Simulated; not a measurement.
# ZrIr: stress in a strained cell

ZrIr is deformed so: zz strain of +2 %. What stress and forces result, by LAPW, PAW and all-electron datasets made for the crystal?

Computed with an electronic-structure code (DFT PBEsol, scalar-relativistic, unless a step's input says otherwise).

**1. The starting structure**

The structure is cubic, space group Pm-3m (No. 221). The conventional cell has a = 3.318 Å, b = 3.318 Å, c = 3.318 Å, α = 90.00°, β = 90.00°, γ = 90.00°. Zr (site symmetry m-3m) is surrounded by 8 Ir at 2.87 Å. Ir (site symmetry m-3m) has 8 Zr at 2.87 Å as nearest neighbours.

Structure file:

```
Zr Ir
1.0
     3.31800    0.00000    0.00000
     0.00000    3.31800    0.00000
     0.00000    0.00000    3.31800
Zr Ir
1 1
Direct
  0.50000 0.50000 0.50000
  0.00000 0.00000 0.00000
```

Atoms are numbered in the order of the input: Zr1, Ir2.

**2. After the deformation**

Space group Pm-3m before, P4/mmm after.

**3. LAPW, all electrons**

The input, input.yaml:

```yaml
crystal:
  lattice:
    - [3.318, 0.0, 0.0]
    - [0.0, 3.318, 0.0]
    - [0.0, 0.0, 3.38436]
  atoms:
    - { symbol: Zr, position: [0.5, 0.5, 0.5] }
    - { symbol: Ir, position: [0.0, 0.0, 0.0] }
kpoints:
  mp_grid: { grid: [10, 10, 10] }
  band_path:
    path:
      - [0.0, 0.0, 0.0]
      - [0.0, 0.5, 0.0]
      - [0.5, 0.5, 0.0]
      - [0.0, 0.0, 0.0]
      - [0.0, 0.0, 0.5]
      - [0.0, 0.5, 0.5]
      - [0.5, 0.5, 0.5]
      - [0.0, 0.0, 0.5]
      - [0.0, 0.5, 0.0]
    npoints: 5
scf:
  occupations: { method: fermi_dirac, width: 0.05 }
hamiltonian:
  xc: pbesol
  pseudopotentials: { kind: all_electron, lapw: { basis_error: 0.00025 } }
output:
  forces: true
  stress: true
  eigenvalues: true
```

Started as:

```bash
dft run input.yaml --threads 1 --pin off --max-ram 3072MiB --backend cpu --events-out ev --progress --plain --runs-dir out
```

Log, cut to the lines that bear on the results:

```text
LAPW: plane waves up to 8.225 Å⁻¹, error target 2.5e-4 eV per atom; small_component_spin mean_spin; Zr in spheres of 1.395 Å, 30 of its electrons in bands, Dirac shells []; Ir in spheres of 1.498 Å, 41 of its electrons in bands, Dirac shells []
[...]
Pseudopotentials: kind: all_electron
Pseudopotential: Zr, LAPW, valence charge 30, Koelling and Harmon's equation, gaussian nucleus
Pseudopotential: Ir, LAPW, valence charge 41, Koelling and Harmon's equation, gaussian nucleus
Functional definition: PBEsol
[...]
Crystal: 2 atoms, lattice volume = 37.259 Å³
Basis set: ecut = 257.75029998339943 eV, 357 PW (Γ), exchange–correlation at level 2
Bands: 43, of which v1, the nominal top of the filled ones, is band 36 counted from 1 (35 counted from 0)
Symmetry: 16 space group operations
Space group: P4/mmm (ITA 123), of the structure as read, at distance tolerance 3.3e-5 Å
k-points: 126 of 1000
[...]
SCF iter   1: F=—  HF=-582763.485559 eV  |F-HF|=—  |Δ(HF+E_count)|=         —  Δρ=3.72e-2  dr2=1.06e0  ethr=1.49e-3  ⟨swp⟩=2.0  Hψ=32812  notcnv=0
[...]
the basis was enlarged: its passes take 1.4 MiB over the memory plan, 1 of 1 planned eigensolver slots
[...]
SCF iter  11: F=-582763.097890 eV  HF=-582763.097890 eV  |F-HF|=6.50e-8  |Δ(HF+E_count)|=   3.39e-8  Δρ=7.23e-6  dr2=3.72e-8  ethr=2.89e-10  ⟨swp⟩=2.0  Hψ=16153  notcnv=0
[...]
NSCF: frozen V_eff on 41 k-points
SCF converged after 11 iterations
Free energy (F): -582763.097890 eV
[...]
E sigma→0 (E₀):  -582763.089822 eV
Entropy (-TS):   -0.016136 eV (-8.068 meV/atom)
Fermi energy:    21.929167 eV
[...]
--- Forces (eV/Å), atoms counted from 1 ---
  atom   1  Zr    -0.00000000     0.00000000     0.00000000
  atom   2  Ir     0.00000000     0.00000000     0.00000000
[...]
--- Stress (GPa, compression-positive) ---
      -11.824170       0.000000       0.000000
        0.000000     -11.824170       0.000000
        0.000000       0.000000     -11.644661
  P = ⅓ Tr σ = -11.7643 GPa (-117.643 kbar)
--- Band table (eV; the first three rows and the last of 126) ---
[...]
```

It took 66 s on 1 thread of Intel Xeon Platinum 8375C at 2.90GHz (Ice Lake), shared host; peak memory 0.74 GiB.

In short: pressure -11.76 GPa; no gap.

**4. PAW on the default files**

The input, input.yaml:

```yaml
crystal:
  lattice:
    - [3.318, 0.0, 0.0]
    - [0.0, 3.318, 0.0]
    - [0.0, 0.0, 3.38436]
  atoms:
    - { symbol: Zr, position: [0.5, 0.5, 0.5] }
    - { symbol: Ir, position: [0.0, 0.0, 0.0] }
kpoints:
  mp_grid: { grid: [10, 10, 10] }
scf:
  occupations: { method: fermi_dirac, width: 0.05 }
hamiltonian:
  xc: pbesol
  pseudopotentials: { kind: paw }
output:
  forces: true
  stress: true
  eigenvalues: true
  efg: { contact_densities: true }
```

Started as:

```bash
dft run input.yaml --threads 1 --pin off --max-ram 3072MiB --backend cpu --events-out ev --progress --plain --runs-dir out
```

Log, cut to the lines that bear on the results:

```text
Zr, Ir: output.efg is read without spin–orbit coupling, which moves field gradients at and beside such atoms by some per cent and up to a factor of two; PAW files take it under magnetization.noncollinear and magnetization.spin_orbit
[...]
Pseudopotentials: kind: paw
Pseudopotential: Zr, paw, valence charge 12, recommended cutoff 420 eV (normal)
Pseudopotential: Ir, paw, valence charge 17, recommended cutoff 420 eV (normal)
[... 1 set-up line as earlier in the session ...]
[...]
Crystal: 2 atoms, lattice volume = 37.259 Å³
Basis set: ecut = 420 eV, 739 PW (Γ), exchange–correlation on 48×48×48 points (8 copies of the dense FFT grid, shifted against one another)
Bands: 19, of which v1, the nominal top of the filled ones, is band 15 counted from 1 (14 counted from 0)
[... 2 set-up lines as earlier in the session ...]
k-points: 126 of 1000
[...]
  atom   1  Zr     0.00000000     0.00000000     0.00000000
  atom   2  Ir     0.00000000     0.00000000     0.00000000
[...]
--- Stress (GPa, compression-positive) ---
      -11.823703       0.000000       0.000000
        0.000000     -11.823703       0.000000
        0.000000       0.000000     -11.648996
  P = ⅓ Tr σ = -11.7655 GPa (-117.655 kbar)
--- PAW observables at the nuclei: V_zz in 10²¹ V/m², potentials from the cell's mean, atoms counted from 1 ---
  atom   1  Zr V_zz =    -0.295875   η = 0.0000   by run symmetry: allowed
            electrostatic potential = -5933.825476 V   contact ρ = 489724.123890 e/Å³
  atom   2  Ir V_zz =    -0.079693   η = 0.0000   by run symmetry: allowed
            electrostatic potential = -15788.868968 V   contact ρ = 11152218.033406 e/Å³
--- Band table (eV; the first three rows and the last of 126) ---
  k-point 0: bands = ["-73.6658", "-30.8445", "-30.5093", "-30.5093", "-30.4972", "-8.7395", "-8.7100", "-8.7100", "10.4101", "13.2944", "13.3116", "16.1264", "16.1264", "16.2607", "19.6261", "19.8684", "22.5905", "22.6047", "22.6047"]
[...]
```

It took 5.7 s on 1 thread of Intel Xeon Platinum 8375C at 2.90GHz (Ice Lake), shared host; peak memory 0.48 GiB.

In short: pressure -11.77 GPa; no gap; Vzz Zr1 -0.30 (η = 0.00), Ir2 -0.08 (η = 0.00) (10²¹ V/m²).

**5. All-electron PAW on datasets made for the crystal**

input.yaml: that of step 4 with these lines changed.

```diff
@@ -14,3 +14,3 @@
   xc: pbesol
-  pseudopotentials: { kind: paw }
+  pseudopotentials: { kind: all_electron, datasets: crystal }
 output:
```

Started as:

```bash
dft run input.yaml --threads 1 --pin off --max-ram 3072MiB --backend cpu --events-out ev --progress --plain --runs-dir out
```

Log, cut to the lines that bear on the results:

```text
[...]
band count auto-derived: 21 (N_el = 29.0; filled up to band 15; 19 by the electrons, moments and atoms)
Zr, Ir: output.efg is read without spin–orbit coupling, which moves field gradients at and beside such atoms by some per cent and up to a factor of two; PAW files take it under magnetization.noncollinear and magnetization.spin_orbit
[...]
[... 1 set-up line as earlier in the session ...]
Pseudopotential: Zr, paw, valence charge 12, recommended cutoff 260 eV (normal), Koelling and Harmon's equation, gaussian nucleus
Pseudopotential: Ir, paw, valence charge 17, recommended cutoff 260 eV (normal), Koelling and Harmon's equation, gaussian nucleus
[... 1 set-up line as earlier in the session ...]
[...]
Crystal: 2 atoms, lattice volume = 37.259 Å³
Basis set: ecut = 260 eV, 365 PW (Γ), exchange–correlation on 36×36×36 points (8 copies of the dense FFT grid, shifted against one another)
[...]
  atom   1  Zr     0.00000000    -0.00000000     0.00000000
  atom   2  Ir    -0.00000000     0.00000000     0.00000000
[...]
--- Stress (GPa, compression-positive) ---
      -11.821951       0.000000       0.000000
        0.000000     -11.821951       0.000000
        0.000000       0.000000     -11.642610
  P = ⅓ Tr σ = -11.7622 GPa (-117.622 kbar)
--- PAW observables at the nuclei: V_zz in 10²¹ V/m², potentials from the cell's mean, atoms counted from 1 ---
  atom   1  Zr V_zz =    -0.295807   η = 0.0000   by run symmetry: allowed
            electrostatic potential = -5931.958050 V   contact ρ = 489786.377007 e/Å³
  atom   2  Ir V_zz =    -0.098142   η = 0.0000   by run symmetry: allowed
            electrostatic potential = -15785.957273 V   contact ρ = 11145851.641236 e/Å³
--- Band table (eV; the first three rows and the last of 126) ---
  k-point 0: bands = ["-70.2194", "-27.3912", "-27.0592", "-27.0592", "-27.0476", "-5.2871", "-5.2576", "-5.2576", "13.8628", "16.7459", "16.7633", "19.5773", "19.5773", "19.7117", "23.0779", "23.3200", "26.0429", "26.0570", "26.0570"]
[...]
```

It took 17 s on 1 thread of Intel Xeon Platinum 8375C at 2.90GHz (Ice Lake), shared host; peak memory 0.62 GiB.

Read from it: pressure -11.76 GPa; no gap; Vzz Zr1 -0.30 (η = 0.00), Ir2 -0.10 (η = 0.00) (10²¹ V/m²).

**6. Side by side**

Stress (GPa, compression positive):

```tsv
method	xx	yy	zz	yz	xz	xy
LAPW	-11.82	-11.82	-11.64	0.00	0.00	0.00
PAW	-11.82	-11.82	-11.65	0.00	0.00	0.00
crystal datasets	-11.82	-11.82	-11.64	0.00	0.00	0.00
```

| method | pressure (GPa) | Vzz Zr1 (10²¹ V/m²) | Vzz Ir2 (10²¹ V/m²) | SCF cycles, all passes |
| --- | --- | --- | --- | --- |
| LAPW | -11.76 | – | – | 11 |
| PAW | -11.77 | -0.30 | -0.08 | 6 |
| crystal datasets | -11.76 | -0.30 | -0.10 | 9 |

**7. What came out**

```
                                 quantity                                                 value
                                 pressure  LAPW -11.76, PAW -11.77, crystal datasets -11.76 GPa
largest shear or deviatoric stress (LAPW)                                              0.12 GPa
```

**Reading.** The largest part of the stress beyond the pressure is 0.12 GPa in size, in the zz component; the atoms are carried along and not relaxed. No run of the undeformed cell stands beside it, so the pressure holds what the given cell had before the change. PAW: stress within 0.01 GPa of LAPW. Crystal datasets: stress within 0.01 GPa of LAPW. Spin-orbit coupling is left out, though the cell holds Ir; in elements this heavy it can shift bands and gaps by tenths of an eV.
